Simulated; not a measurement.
# Molecular dynamics of Ca₂ClF₄

input.yaml

```yaml
accuracy: low
crystal:
  lattice:
    - [5.45095, 0.0, 0.0]
    - [0.0, 5.45095, 0.0]
    - [0.0, 0.0, 18.088212]
  atoms:
    - { symbol: Ca, position: [0.5, 0.0, 0.0552846] }
    - { symbol: F, position: [0.25, 0.75, 0.2812999] }
    - { symbol: F, position: [0.25, 0.25, 0.2812999] }
    - { symbol: Ca, position: [0.5, 0.5, 0.2059615] }
    - { symbol: F, position: [0.25, 0.25, 0.1306231] }
    - { symbol: F, position: [0.25, 0.75, 0.1306231] }
    - { symbol: Ca, position: [0.0, 0.0, 0.2059615] }
    - { symbol: F, position: [0.75, 0.75, 0.1306231] }
    - { symbol: F, position: [0.75, 0.25, 0.1306231] }
    - { symbol: Ca, position: [0.0, 0.5, 0.0552846] }
    - { symbol: F, position: [0.75, 0.25, 0.2812999] }
    - { symbol: F, position: [0.75, 0.75, 0.2812999] }
    - { symbol: Cl, position: [0.773053, 0.2836126, 0.5242311] }
    - { symbol: Cl, position: [0.6329699, 0.622727, 0.5269953] }
basis:
  ecutwfc: 420.0
kpoints:
  mp_grid: { grid: [2, 2, 1] }
hamiltonian:
  xc: pbe
  pseudopotentials: { kind: paw, paw: { folder: soft_1 } }
scf:
  occupations: { method: fermi_dirac, width: 0.05 }
  lower_state_search: "off"
  max_iter: 61
md:
  timestep: 30.0
  n_steps: 180
  ensemble: nve
  initial_velocities: zero
  seed: 668135
  initial_site_velocities:
    - { site: 12, velocity: [0.017843, 0.0, -0.049024] }
    - { site: 13, velocity: [0.017843, 0.0, -0.049024] }
  constraints: [{ sites: [0, 9] }]
```

Launched with:

```bash
$ dft run input.yaml --threads 1 --pin off --max-ram 3072MiB --backend cpu --events-out ev --progress --plain --runs-dir out
```

It starts from an unrelaxed structure (largest force component 3.85 eV/Å).

Output, in part (step lines):

```
md step     0: t =     0.00 fs  T =  6446.9 K  F+E_penalty+E_count = -15905.08060529 eV  E_kin = 9.999982 eV  conserved = -15895.08062321 eV  (23 SCF iters)
md step     1: t =    30.00 fs  T =  7748.7 K  F+E_penalty+E_count = -15909.28722397 eV  E_kin = 12.019236 eV  conserved = -15897.26798826 eV  (19 SCF iters)
md step     2: t =    60.00 fs  T =  5943.2 K  F+E_penalty+E_count = -15903.00555731 eV  E_kin = 9.218649 eV  conserved = -15893.78690810 eV  (18 SCF iters)
md step     3: t =    90.00 fs  T = 836473.7 K  F+E_penalty+E_count = -15848.51723523 eV  E_kin = 1297.471037 eV  conserved = -14551.04619867 eV  (17 SCF iters)
md step     4: t =   120.00 fs  T = 3353931.6 K  F+E_penalty+E_count = -15879.25105877 eV  E_kin = 5202.350385 eV  conserved = -10676.90067360 eV  (35 SCF iters)
md step     5: t =   150.00 fs  T = 3337384.1 K  F+E_penalty+E_count = -15871.22442894 eV  E_kin = 5176.683188 eV  conserved = -10694.54124130 eV  (42 SCF iters)
md step     6: t =   180.00 fs  T = 5099160.1 K  F+E_penalty+E_count = -15793.47870515 eV  E_kin = 7909.409214 eV  conserved = -7884.06949126 eV  (36 SCF iters)
md step     7: t =   210.00 fs  T = 90371162.3 K  F+E_penalty+E_count = -15702.99528359 eV  E_kin = 140176.516111 eV  conserved = 124473.52082747 eV  (31 SCF iters)
md step     8: t =   240.00 fs  T = 278217042.8 K  F+E_penalty+E_count = -15852.49394033 eV  E_kin = 431548.015842 eV  conserved = 415695.52190128 eV  (40 SCF iters)
md step     9: t =   270.00 fs  T = 704910476.8 K  F+E_penalty+E_count = -15296.28331156 eV  E_kin = 1093400.729811 eV  conserved = 1078104.44649927 eV  (28 SCF iters)
md step    10: t =   300.00 fs  T = 2037407180.0 K  F+E_penalty+E_count = -15857.36120819 eV  E_kin = 3160262.998867 eV  conserved = 3144405.63765912 eV  (56 SCF iters)
md step    11: t =   330.00 fs  T = 2040502878.7 K  F+E_penalty+E_count = -15827.01753686 eV  E_kin = 3165064.799107 eV  conserved = 3149237.78156998 eV  (36 SCF iters)
md step    12: t =   360.00 fs  T = 2047674117.2 K  F+E_penalty+E_count = -15882.33755403 eV  E_kin = 3176188.250418 eV  conserved = 3160305.91286396 eV  (36 SCF iters)
md step    13: t =   390.00 fs  T = 2048198755.3 K  F+E_penalty+E_count = -15885.62717824 eV  E_kin = 3177002.027104 eV  conserved = 3161116.39992594 eV  (21 SCF iters)
md step    14: t =   420.00 fs  T = 2049158495.9 K  F+E_penalty+E_count = -15854.35031505 eV  E_kin = 3178490.699864 eV  conserved = 3162636.34954891 eV  (47 SCF iters)
md step    15: t =   450.00 fs  T = 4739873304.4 K  F+E_penalty+E_count = -14422.23454944 eV  E_kin = 7352112.219247 eV  conserved = 7337689.98469717 eV  (28 SCF iters)
```

The calculation hadn't finished when its time ran out. The conserved energy changed by up to 5.3e+08 meV per atom, so the integration failed: the time step of 30 fs is too long for the fastest motions that this run met, and the later frames carry no physical meaning.

Mean squared displacements from the first frame to the last: Ca 562.60 Å², F 9255292.73 Å², Cl 11167202.93 Å².

Last frame:

```xyz
14
Lattice="5.4509 0.0000 0.0000 0.0000 5.4509 0.0000 0.0000 0.0000 18.0882" Properties=species:S:1:pos:R:3
Ca 2.725 0.000 1.000
F -15.404 29.312 19.402
F -578.063 -264.169 236.183
Ca -10.143 15.779 25.978
F 206.269 -421.051 -57.988
F 19.967 -40.043 -71.329
Ca 30.443 -11.948 22.426
F -53.452 87.381 -19.950
F 3470.469 1512.727 -120.255
Ca 0.000 2.725 1.000
F 51.369 -33.549 -41.538
F -5551.424 -4662.732 -2519.874
Cl 3209.897 2090.705 1605.262
Cl -2068.359 -897.907 -195.815
```

The run took 49 min on 1 thread of Intel(R) Xeon(R) 6975P-C (Granite Rapids), with other jobs on the host, peak memory 0.77 GiB.
